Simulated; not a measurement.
# CH5BCl2Se: a spread of methods and bases

Aim: run CH5BCl2Se under a spread of inputs, and see what each costs and gives.

Computed with an electronic-structure code, Gaussian basis. Level: the settings change from run to run.

## (1) The relaxed structure

The structure was relaxed beforehand with PBE0-D4 in a triple-zeta def2 set.

10 atoms, charge 0, spin multiplicity 1.

Atoms are counted from 1 here; the program's logs count them from 0.

Bond lengths: C1–B2 1.551 Å, C1–H6 1.090 Å, C1–H7 1.098 Å, C1–H8 1.090 Å, B2–Cl3 1.757 Å, B2–Cl4 1.756 Å, Se5–H9 1.467 Å, Se5–H10 1.466 Å. Angles: B2–C1–H6 112.4°, B2–C1–H7 107.7°, B2–C1–H8 112.2°, H6–C1–H7 107.2°, H6–C1–H8 109.9°, H7–C1–H8 107.1°, C1–B2–Cl3 121.3°, C1–B2–Cl4 121.2°, Cl3–B2–Cl4 117.2°, H9–Se5–H10 91.2°.

## (2) r2SCAN50/cc-pVTZ

Set apart from the defaults: multiplicity 3, atoms shaken by 0.08 Å, finite nuclei, D3(BJ) with three-body dispersion.

Input file in.yaml:

```yaml
crystal:
  periodic: [false, false, false]
  atoms:
    - {symbol: C, position_ang: [-1.084897, -1.103479, 0.203230]}
    - {symbol: B, position_ang: [0.285163, -0.876075, -0.392847]}
    - {symbol: Cl, position_ang: [1.816662, -1.000346, 0.385707]}
    - {symbol: Cl, position_ang: [0.532406, -0.791810, -2.132288]}
    - {symbol: Se, position_ang: [0.224577, 2.502242, 0.043451]}
    - {symbol: H, position_ang: [-1.003202, -0.805858, 1.313872]}
    - {symbol: H, position_ang: [-1.241038, -2.085622, 0.200844]}
    - {symbol: H, position_ang: [-1.821680, -0.497622, -0.255573]}
    - {symbol: H, position_ang: [0.939095, 2.416003, 1.318720]}
    - {symbol: H, position_ang: [1.384054, 2.355843, -0.601495]}
basis:
  gaussian: {orbitals: cc-pVTZ, nuclear_model: gaussian}
magnetization: {spin_polarized: true, initial_magnetization: 2}
hamiltonian: {xc: {name: r2SCAN50}, dispersion: d3bjatm}
```

Run with:

```
> dft run in.yaml --threads 4 --pin off --events-out ev --progress --plain --max-ram 10444MiB
```

The log of the run:

```text
Functional definition: r2SCAN50
  name "r2SCAN50"
  cite "Bursch, Neugebauer, Ehlert & Grimme, J. Chem. Phys. 156, 134105 (2022) doi:10.1063/5.0086040"
  cite "Furness, Kaplan, Ning, Perdew & Sun, J. Phys. Chem. Lett. 11, 8208 (2020) doi:10.1021/acs.jpclett.0c02405"
  cite "Furness, Kaplan, Ning, Perdew & Sun, J. Phys. Chem. Lett. 11, 9248 (2020) doi:10.1021/acs.jpclett.0c03077"
  parent r2scan
  parameter a = 0.5
  parameter k0 = 0.174
  parameter k1 = 0.065
  parameter a1 = 4.9479
  exchange = (1 - a)*r2scan_x(k0 = k0, k1 = k1, a1 = a1) + a*exact_x
  correlation = r2scan_c
1857 factors; their error is unknown
mean field evaluation 1: about -92176.9757 eV, gradient 3.4e1 eV
mean field evaluation 2: about -92159.4406 eV, gradient 5.6e1 eV
mean field evaluation 4: about -92182.7819 eV, gradient 6.6e0 eV
mean field evaluation 8: about -92183.6207 eV, gradient 3.2e0 eV
mean field evaluation 16: about -92185.2919 eV, gradient 5.8e-1 eV
mean field -92185.29244658 eV, -3387.7470119764 hartree, gradient 1.7e-5 eV, S^2 2.012442; 4 other end points of the search recorded, 0 dependent functions left out
reference -92185.29245462 eV, -3387.7470122719 hartree; 43, 41 occupied and 198, 200 virtual orbitals, 1857 factors
Total energy: -92185.40485506 eV, -3387.7511429118 hartree
```

Wall time 24 s (4 threads of AMD EPYC 7R13, shared host); peak memory 1.3 GiB.

⟨S²⟩ 2.012.

## (3) wB97X/def2-mTZVP

Options: a grid of angular degree 11, high accuracy.

Input file in.yaml:

```yaml
crystal:
  periodic: [false, false, false]
  atoms:
    - {symbol: C, position_ang: [-1.017271, -1.120576, 0.216347]}
    - {symbol: B, position_ang: [0.363655, -0.887008, -0.449332]}
    - {symbol: Cl, position_ang: [1.854278, -1.025702, 0.469515]}
    - {symbol: Cl, position_ang: [0.508500, -0.650982, -2.183716]}
    - {symbol: Se, position_ang: [0.167109, 2.513478, 0.085257]}
    - {symbol: H, position_ang: [-1.020036, -0.851722, 1.273039]}
    - {symbol: H, position_ang: [-1.240796, -2.193940, 0.154291]}
    - {symbol: H, position_ang: [-1.819530, -0.595238, -0.302738]}
    - {symbol: H, position_ang: [0.855996, 2.422757, 1.377141]}
    - {symbol: H, position_ang: [1.431194, 2.337732, -0.636802]}
basis:
  gaussian: {orbitals: def2-mTZVP, final_grid: {core_spheres: 5, valence_spheres: 4, degree: 11}}
hamiltonian: {xc: {name: wB97X}}
accuracy: high
output: {forces: true}
```

The command is unchanged.

The log of the run, cut to the lines that bear on the results:

```text
Functional definition: wB97X
  name "wB97X"
  cite "Chai & Head-Gordon, J. Chem. Phys. 128, 084106 (2008) doi:10.1063/1.2834918"
  cite "Becke, J. Chem. Phys. 107, 8554 (1997) doi:10.1063/1.475007"
[...]
  # The coefficients of nought are those of the uniform gas.
[...]
      + exact_x_lr(omega)
[...]
      + integral(e_c_pw_opposite_spin*poly(b97_u_opposite, 1, cos1, cos2, cos3, cos4))
2617 factors; integrals over basis functions are off by at most 3.1e-8 eV
489 factors; integrals over basis functions are off by at most 2.3e-9 eV
[...]
mean field -92193.42984656 eV, -3388.0460559097 hartree, gradient 6.2e-8 eV, S^2 0.000000; 0 other end points of the search recorded, 0 dependent functions left out
[...]
reference -92193.42984219 eV, -3388.0460557494 hartree; 42, 42 occupied and 91, 91 virtual orbitals, 2617 factors
Total energy: -92193.42984219 eV, -3388.0460557494 hartree
Atom 0 at    -1.017271    -1.120576     0.216347 Å, force     0.004193    -0.065530    -0.005107 eV/Å
Atom 1 at     0.363655    -0.887008    -0.449332 Å, force    -0.106566    -0.000585     0.043574 eV/Å
Atom 2 at     1.854278    -1.025702     0.469515 Å, force     0.225253     0.006740     0.159320 eV/Å
Atom 3 at     0.508500    -0.650982    -2.183716 Å, force    -0.014923     0.046695    -0.253560 eV/Å
Atom 4 at     0.167109     2.513478     0.085257 Å, force     0.036798     0.069338    -0.056723 eV/Å
Atom 5 at    -1.020036    -0.851722     1.273039 Å, force    -0.033084    -0.005242    -0.021689 eV/Å
Atom 6 at    -1.240796    -2.193940     0.154291 Å, force    -0.064653     0.010063     0.038721 eV/Å
Atom 7 at    -1.819530    -0.595238    -0.302738 Å, force    -0.008956    -0.001794     0.044779 eV/Å
Atom 8 at     0.855996     2.422757     1.377141 Å, force    -0.015648    -0.036599     0.016644 eV/Å
Atom 9 at     1.431194     2.337732    -0.636802 Å, force    -0.022414    -0.023085     0.034040 eV/Å
Dipole moment:    -0.128744     0.004026     0.209392 e Å
```

Wall time 4.8 s (4 threads of AMD EPYC 7R13, shared host); peak memory 0.74 GiB.

Largest force 0.276 eV/Å, dipole 1.18 D.

## (4) PBEsol/6-31G*

This run has D4 dispersion.

Edit in.yaml of step 3 so:

```diff
@@ -14,5 +14,4 @@
 basis:
-  gaussian: {orbitals: def2-mTZVP, final_grid: {core_spheres: 5, valence_spheres: 4, degree: 11}}
-hamiltonian: {xc: {name: wB97X}}
-accuracy: high
+  gaussian: {orbitals: "6-31G*"}
+hamiltonian: {xc: {name: PBEsol}, dispersion: d4}
 output: {forces: true}
```

Same command.

The log of the run, cut to the lines that bear on the results:

```text
Functional definition: PBEsol
  name "PBEsol"
  cite "Perdew et al., Phys. Rev. Lett. 100, 136406 (2008) doi:10.1103/PhysRevLett.100.136406"
  cite "Perdew, Burke & Ernzerhof, Phys. Rev. Lett. 77, 3865 (1996) doi:10.1103/PhysRevLett.77.3865"
  parent pbesol
[...]
1358 factors; their error is unknown
[...]
mean field -92070.76049012 eV, -3383.5380402091 hartree, gradient 2.9e-5 eV, S^2 0.000000; 0 other end points of the search recorded, 0 dependent functions left out
[...]
reference -92070.76052270 eV, -3383.5380414063 hartree; 42, 42 occupied and 71, 71 virtual orbitals, 1358 factors
Total energy: -92070.86070602 eV, -3383.5417230754 hartree
Atom 0 at    -1.017271    -1.120576     0.216347 Å, force     0.246163     0.012290    -0.120752 eV/Å
Atom 1 at     0.363655    -0.887008    -0.449332 Å, force    -0.112692     0.133843     0.048002 eV/Å
Atom 2 at     1.854278    -1.025702     0.469515 Å, force     0.283776    -0.046634     0.185259 eV/Å
Atom 3 at     0.508500    -0.650982    -2.183716 Å, force     0.017915     0.023037    -0.320525 eV/Å
Atom 4 at     0.167109     2.513478     0.085257 Å, force    -0.621660     0.040390    -0.185908 eV/Å
Atom 5 at    -1.020036    -0.851722     1.273039 Å, force    -0.009769     0.110428     0.431055 eV/Å
Atom 6 at    -1.240796    -2.193940     0.154291 Å, force    -0.104839    -0.413378    -0.012364 eV/Å
Atom 7 at    -1.819530    -0.595238    -0.302738 Å, force    -0.325996     0.217465    -0.205714 eV/Å
Atom 8 at     0.855996     2.422757     1.377141 Å, force     0.238544    -0.027094     0.352096 eV/Å
Atom 9 at     1.431194     2.337732    -0.636802 Å, force     0.388558    -0.050347    -0.171148 eV/Å
Dipole moment:    -0.091618     0.028134     0.222578 e Å
```

Run time: 1.1 s. Hardware: 4 threads of AMD EPYC 7R13, shared host.

Largest force 0.650 eV/Å, dipole 1.16 D.

## (5) revPBE/def2-mTZVPP

Set apart from the defaults: D3(BJ) with three-body dispersion.

Edit in.yaml of step 4 so:

```diff
@@ -14,4 +14,3 @@
 basis:
-  gaussian: {orbitals: "6-31G*"}
-hamiltonian: {xc: {name: PBEsol}, dispersion: d4}
-output: {forces: true}
+  gaussian: {orbitals: def2-mTZVPP}
+hamiltonian: {xc: {name: revPBE}, dispersion: d3bjatm}
```

Same command.

The log of the run:

```text
Functional definition: revPBE
  name "revPBE"
  cite "Zhang & Yang, Phys. Rev. Lett. 80, 890 (1998) doi:10.1103/PhysRevLett.80.890"
  cite "Perdew, Burke & Ernzerhof, Phys. Rev. Lett. 77, 3865 (1996) doi:10.1103/PhysRevLett.77.3865"
  parameter kappa = 1.245
  parameter beta = 0.06672455060314922
  exchange = pbe_x(kappa = kappa, mu = beta*pi^2/3)
  correlation = pbe_c(beta = beta)
1542 factors; their error is unknown
mean field evaluation 1: about -92174.8057 eV, gradient 5.8e1 eV
mean field evaluation 2: about -92163.3681 eV, gradient 8.2e1 eV
mean field evaluation 4: about -92182.6159 eV, gradient 6.9e0 eV
mean field evaluation 8: about -92182.7301 eV, gradient 6.4e-2 eV
mean field evaluation 16: about -92182.6875 eV, gradient 1.1e-4 eV
mean field -92182.68750240 eV, -3387.6512820435 hartree, gradient 2.7e-5 eV, S^2 0.000000; 0 other end points of the search recorded, 0 dependent functions left out
reference -92182.68755441 eV, -3387.6512839547 hartree; 42, 42 occupied and 111, 111 virtual orbitals, 1542 factors
Total energy: -92183.32645790 eV, -3387.6747632250 hartree
```

It took 1.1 s on 4 threads of AMD EPYC 7R13, shared host.

## (6) PBE0/6-31G

Options: atoms shaken by 0.08 Å, D4 dispersion, the search for lower states set to full.

Input file in.yaml:

```yaml
crystal:
  periodic: [false, false, false]
  atoms:
    - {symbol: C, position_ang: [-1.121770, -1.140451, 0.352540]}
    - {symbol: B, position_ang: [0.339082, -0.944946, -0.587713]}
    - {symbol: Cl, position_ang: [1.716980, -0.943890, 0.464267]}
    - {symbol: Cl, position_ang: [0.485345, -0.621435, -2.157676]}
    - {symbol: Se, position_ang: [0.127013, 2.482740, 0.193419]}
    - {symbol: H, position_ang: [-1.100467, -0.704135, 1.355109]}
    - {symbol: H, position_ang: [-1.187493, -2.080110, -0.037027]}
    - {symbol: H, position_ang: [-1.787565, -0.535968, -0.397838]}
    - {symbol: H, position_ang: [0.815786, 2.364780, 1.458257]}
    - {symbol: H, position_ang: [1.374401, 2.295080, -0.593136]}
basis:
  gaussian: {orbitals: 6-31G}
hamiltonian: {xc: {name: PBE0}, dispersion: d4}
scf: {lower_state_search: full}
output: {forces: true}
```

Launched as before.

The log of the run, cut to the lines that bear on the results:

```text
Functional definition: PBE0
  name "PBE0"
  cite "Adamo & Barone, J. Chem. Phys. 110, 6158 (1999) doi:10.1063/1.478522"
  cite "Perdew, Burke & Ernzerhof, Phys. Rev. Lett. 77, 3865 (1996) doi:10.1103/PhysRevLett.77.3865"
  parent pbe
[...]
943 factors; integrals over basis functions are off by at most 4.1e-4 eV
[...]
mean field -92159.29384056 eV, -3386.7915808275 hartree, gradient 1.7e-5 eV, S^2 0.000000; 0 other end points of the search recorded, 0 dependent functions left out
[...]
reference -92159.29386488 eV, -3386.7915817214 hartree; 42, 42 occupied and 41, 41 virtual orbitals, 943 factors
Total energy: -92159.53584396 eV, -3386.8004742886 hartree
Atom 0 at    -1.121770    -1.140451     0.352540 Å, force     1.927873     5.018881    -4.981237 eV/Å
Atom 1 at     0.339082    -0.944946    -0.587713 Å, force    -3.326601     0.034174     7.387387 eV/Å
Atom 2 at     1.716980    -0.943890     0.464267 Å, force     2.180086    -0.302269     1.020252 eV/Å
Atom 3 at     0.485345    -0.621435    -2.157676 Å, force     0.154933     0.744013    -5.719427 eV/Å
Atom 4 at     0.127013     2.482740     0.193419 Å, force    -0.471728     0.218274    -0.819422 eV/Å
Atom 5 at    -1.100467    -0.704135     1.355109 Å, force     0.012466    -1.010771    -0.254383 eV/Å
Atom 6 at    -1.187493    -2.080110    -0.037027 Å, force    -1.355163    -3.854684     0.660962 eV/Å
Atom 7 at    -1.787565    -0.535968    -0.397838 Å, force     0.411461    -0.786487     1.885351 eV/Å
Atom 8 at     0.815786     2.364780     1.458257 Å, force     0.463824    -0.088698     0.747729 eV/Å
Atom 9 at     1.374401     2.295080    -0.593136 Å, force     0.002848     0.027567     0.072789 eV/Å
Dipole moment:     0.033528    -0.040063     0.002021 e Å
```

Run time: 1.7 s. Hardware: 4 threads of AMD EPYC 7R13, shared host.

Largest force 8.102 eV/Å, dipole 0.25 D.

## (7) PBE-QIDH/def2-mTZVPP

Input file in.yaml:

```yaml
crystal:
  periodic: [false, false, false]
  atoms:
    - {symbol: C, position_ang: [-1.017271, -1.120576, 0.216347]}
    - {symbol: B, position_ang: [0.363655, -0.887008, -0.449332]}
    - {symbol: Cl, position_ang: [1.854278, -1.025702, 0.469515]}
    - {symbol: Cl, position_ang: [0.508500, -0.650982, -2.183716]}
    - {symbol: Se, position_ang: [0.167109, 2.513478, 0.085257]}
    - {symbol: H, position_ang: [-1.020036, -0.851722, 1.273039]}
    - {symbol: H, position_ang: [-1.240796, -2.193940, 0.154291]}
    - {symbol: H, position_ang: [-1.819530, -0.595238, -0.302738]}
    - {symbol: H, position_ang: [0.855996, 2.422757, 1.377141]}
    - {symbol: H, position_ang: [1.431194, 2.337732, -0.636802]}
basis:
  gaussian: {orbitals: def2-mTZVPP}
hamiltonian: {xc: {name: PBE-QIDH}}
```

Same command.

The log of the run, cut to the lines that bear on the results:

```text
Functional definition: PBE-QIDH
  name "PBE-QIDH"
  cite "Brémond, Sancho-García, Pérez-Jiménez & Adamo, J. Chem. Phys. 141, 031101 (2014) doi:10.1063/1.4890314"
  cite "Perdew, Burke & Ernzerhof, Phys. Rev. Lett. 77, 3865 (1996) doi:10.1103/PhysRevLett.77.3865"
[...]
1402 factors; integrals over basis functions are off by at most 1.5e-3 eV
[...]
mean field -92151.99458317 eV, -3386.5233380660 hartree, gradient 2.8e-6 eV, S^2 0.000000; 0 other end points of the search recorded, 0 dependent functions left out
21 core orbitals not correlated: weight in the atoms' cores, before any rotation towards them, 1.000 or more for the frozen orbitals, at most 0.000 for the correlated occupied ones
reference -92151.99459576 eV, -3386.5233385289 hartree; 21, 21 occupied and 111, 111 virtual orbitals, 1402 factors
second order -24.21689998 eV of doubles, -0.00000000 eV of singles
Total energy: -92160.06689575 eV, -3386.8199900820 hartree
```

Wall time 3.1 s (4 threads of AMD EPYC 7R13, shared host); peak memory 0.39 GiB.

## (8) wB97/x2c-TZVPPall

Options: charge -1, multiplicity 2, finite nuclei, high accuracy.

Edit in.yaml of step 7 so:

```diff
@@ -14,3 +14,6 @@
 basis:
-  gaussian: {orbitals: def2-mTZVPP}
-hamiltonian: {xc: {name: PBE-QIDH}}
+  gaussian: {orbitals: x2c-TZVPPall, nuclear_model: gaussian}
+total_charge: -1
+magnetization: {spin_polarized: true, initial_magnetization: 1}
+hamiltonian: {xc: {name: wB97}}
+accuracy: high
```

Same command.

The log of the run, cut to the lines that bear on the results:

```text
Functional definition: wB97
  name "wB97"
  cite "Chai & Head-Gordon, J. Chem. Phys. 128, 084106 (2008) doi:10.1063/1.2834918"
  cite "Becke, J. Chem. Phys. 107, 8554 (1997) doi:10.1063/1.475007"
[...]
  # The coefficients of nought are those of the uniform gas.
[...]
      + integral(e_c_pw_opposite_spin*poly(b97_u_opposite, 1, cos1, cos2, cos3, cos4))
4403 factors; integrals over basis functions are off by at most 5.3e-8 eV
852 factors; integrals over basis functions are off by at most 2.3e-9 eV
[...]
mean field -93046.61781585 eV, -3419.4001354697 hartree, gradient 2.8e-8 eV, S^2 0.756447; 0 other end points of the search recorded, 0 dependent functions left out
reference -93046.61781487 eV, -3419.4001354337 hartree; 43, 42 occupied and 221, 222 virtual orbitals, 4403 factors
Total energy: -93046.61781487 eV, -3419.4001354337 hartree
Relativity: scalar
```

Wall time 62 s (4 threads of AMD EPYC 7R13, shared host); peak memory 2.9 GiB.

⟨S²⟩ 0.756.

## (9) PBE0/def2-SVPD

Options: atoms shaken by 0.08 Å, a grid of angular degree 11, D3(BJ) with three-body dispersion, the search for lower states set to full.

Input file in.yaml:

```yaml
crystal:
  periodic: [false, false, false]
  atoms:
    - {symbol: C, position_ang: [-0.962930, -1.097399, 0.183028]}
    - {symbol: B, position_ang: [0.344007, -0.956782, -0.524114]}
    - {symbol: Cl, position_ang: [1.899801, -0.912876, 0.489346]}
    - {symbol: Cl, position_ang: [0.514079, -0.726208, -2.224160]}
    - {symbol: Se, position_ang: [0.120206, 2.511834, 0.042283]}
    - {symbol: H, position_ang: [-1.067167, -0.862357, 1.345517]}
    - {symbol: H, position_ang: [-1.275254, -2.321705, 0.175078]}
    - {symbol: H, position_ang: [-1.783959, -0.602000, -0.364539]}
    - {symbol: H, position_ang: [0.853040, 2.246620, 1.422519]}
    - {symbol: H, position_ang: [1.486737, 2.277141, -0.713712]}
basis:
  gaussian: {orbitals: def2-SVPD, final_grid: {core_spheres: 5, valence_spheres: 4, degree: 11}}
hamiltonian: {xc: {name: PBE0}, dispersion: d3bjatm}
scf: {lower_state_search: full}
output: {forces: true}
```

The command is unchanged.

The log of the run, cut to the lines that bear on the results:

```text
Functional definition: PBE0
  name "PBE0"
  cite "Adamo & Barone, J. Chem. Phys. 110, 6158 (1999) doi:10.1063/1.478522"
  cite "Perdew, Burke & Ernzerhof, Phys. Rev. Lett. 77, 3865 (1996) doi:10.1103/PhysRevLett.77.3865"
  parent pbe
[...]
1679 factors; integrals over basis functions are off by at most 1.2e-3 eV
[...]
mean field -92156.61194919 eV, -3386.6930231377 hartree, gradient 6.1e-5 eV, S^2 0.000000; 0 other end points of the search recorded, 0 dependent functions left out
[...]
reference -92156.61199265 eV, -3386.6930247348 hartree; 42, 42 occupied and 133, 133 virtual orbitals, 1679 factors
Total energy: -92156.86213304 eV, -3386.7022172244 hartree
Atom 0 at    -0.962930    -1.097399     0.183028 Å, force    -3.090315    -2.971992     2.868144 eV/Å
Atom 1 at     0.344007    -0.956782    -0.524114 Å, force     2.531084     0.674853     1.202061 eV/Å
Atom 2 at     1.899801    -0.912876     0.489346 Å, force    -1.010188    -0.232257    -0.846153 eV/Å
Atom 3 at     0.514079    -0.726208    -2.224160 Å, force     0.061340    -0.112819    -0.635394 eV/Å
Atom 4 at     0.120206     2.511834     0.042283 Å, force     2.543342    -0.569622     0.784921 eV/Å
Atom 5 at    -1.067167    -0.862357     1.345517 Å, force     0.600718    -0.236057    -2.518062 eV/Å
Atom 6 at    -1.275254    -2.321705     0.175078 Å, force     0.884884     2.980907    -0.206731 eV/Å
Atom 7 at    -1.783959    -0.602000    -0.364539 Å, force     0.056934    -0.094377     0.149830 eV/Å
Atom 8 at     0.853040     2.246620     1.422519 Å, force    -0.935232     0.303365    -1.674114 eV/Å
Atom 9 at     1.486737     2.277141    -0.713712 Å, force    -1.642567     0.257999     0.875498 eV/Å
Dipole moment:    -0.289455    -0.039100     0.091844 e Å
```

Wall time 2.7 s (4 threads of AMD EPYC 7R13, shared host); peak memory 0.58 GiB.

Largest force 5.158 eV/Å, dipole 1.47 D.

## (10) RPBE/6-31G

Options: density fitting with def2-universal-jkfit, D3(BJ) with three-body dispersion.

Input file in.yaml:

```yaml
crystal:
  periodic: [false, false, false]
  atoms:
    - {symbol: C, position_ang: [-1.017271, -1.120576, 0.216347]}
    - {symbol: B, position_ang: [0.363655, -0.887008, -0.449332]}
    - {symbol: Cl, position_ang: [1.854278, -1.025702, 0.469515]}
    - {symbol: Cl, position_ang: [0.508500, -0.650982, -2.183716]}
    - {symbol: Se, position_ang: [0.167109, 2.513478, 0.085257]}
    - {symbol: H, position_ang: [-1.020036, -0.851722, 1.273039]}
    - {symbol: H, position_ang: [-1.240796, -2.193940, 0.154291]}
    - {symbol: H, position_ang: [-1.819530, -0.595238, -0.302738]}
    - {symbol: H, position_ang: [0.855996, 2.422757, 1.377141]}
    - {symbol: H, position_ang: [1.431194, 2.337732, -0.636802]}
basis:
  gaussian: {orbitals: 6-31G, fitting: {mean_field: def2-universal-jkfit}}
hamiltonian: {xc: {name: RPBE}, dispersion: d3bjatm}
```

Same command.

The log of the run:

```text
Functional definition: RPBE
  name "RPBE"
  cite "Hammer, Hansen & Nørskov, Phys. Rev. B 59, 7413 (1999) doi:10.1103/PhysRevB.59.7413"
  cite "Perdew, Burke & Ernzerhof, Phys. Rev. Lett. 77, 3865 (1996) doi:10.1103/PhysRevLett.77.3865"
  parameter kappa = 0.804
  parameter beta = 0.06672455060314922
  exchange = rpbe_x(kappa = kappa, mu = beta*pi^2/3)
  correlation = pbe_c(beta = beta)
762 factors; integrals over basis functions are off by at most 6.5e-2 eV
mean field evaluation 1: about -92168.7770 eV, gradient 4.4e1 eV
mean field evaluation 2: about -92164.8899 eV, gradient 5.5e1 eV
mean field evaluation 4: about -92173.5326 eV, gradient 2.6e0 eV
mean field evaluation 8: about -92173.5505 eV, gradient 2.0e-2 eV
mean field -92173.55045289 eV, -3387.3155016674 hartree, gradient 2.0e-5 eV, S^2 0.000000; 0 other end points of the search recorded, 0 dependent functions left out
reference -92173.55048546 eV, -3387.3155028642 hartree; 42, 42 occupied and 41, 41 virtual orbitals, 762 factors
Total energy: -92174.78457773 eV, -3387.3608549185 hartree
```

It took 0.5 s on 4 threads of AMD EPYC 7R13, shared host.

## (11) The runs in one table

| level | charge | multiplicity | geometry | functions | energy (eV) | time |
| --- | --- | --- | --- | --- | --- | --- |
| r2SCAN50/cc-pVTZ | 0 | 3 | shaken | 241 | -92185.405 | 24 s |
| wB97X/def2-mTZVP | 0 | 1 | relaxed | 133 | -92193.430 | 4.8 s |
| PBEsol/6-31G* | 0 | 1 | relaxed | 113 | -92070.861 | 1.1 s |
| revPBE/def2-mTZVPP | 0 | 1 | relaxed | 153 | -92183.326 | 1.1 s |
| PBE0/6-31G | 0 | 1 | shaken | 83 | -92159.536 | 1.7 s |
| PBE-QIDH/def2-mTZVPP | 0 | 1 | relaxed | 153 | -92160.067 | 3.1 s |
| wB97/x2c-TZVPPall | -1 | 2 | relaxed | 264 | -93046.618 | 62 s |
| PBE0/def2-SVPD | 0 | 1 | shaken | 175 | -92156.862 | 2.7 s |
| RPBE/6-31G | 0 | 1 | relaxed | 83 | -92174.785 | 0.5 s |

## (12) Summary of results

| quantity | value |
| --- | --- |
| runs | 9 |
| quickest | RPBE/6-31G, 0.5 s |
| slowest | wB97/x2c-TZVPPall, 62 s |
| spread of total energies, same state and geometry | 122.6 eV |
| dipole, same state and geometry | 1.16 to 1.18 D |

**Reading.** Run time spans a factor of 124, from RPBE/6-31G to wB97/x2c-TZVPPall. The jobs differ in tasks and options as well as level. Total energies at one charge and spin differ by 123 eV between levels, so only differences within one level mean anything. At the PBE0-D4/def2-TZVP geometry and in the same state, runs without warnings or point charges leave forces up to 0.65 eV/Å (PBEsol/6-31G*), against 8.1 eV/Å where the atoms were moved.
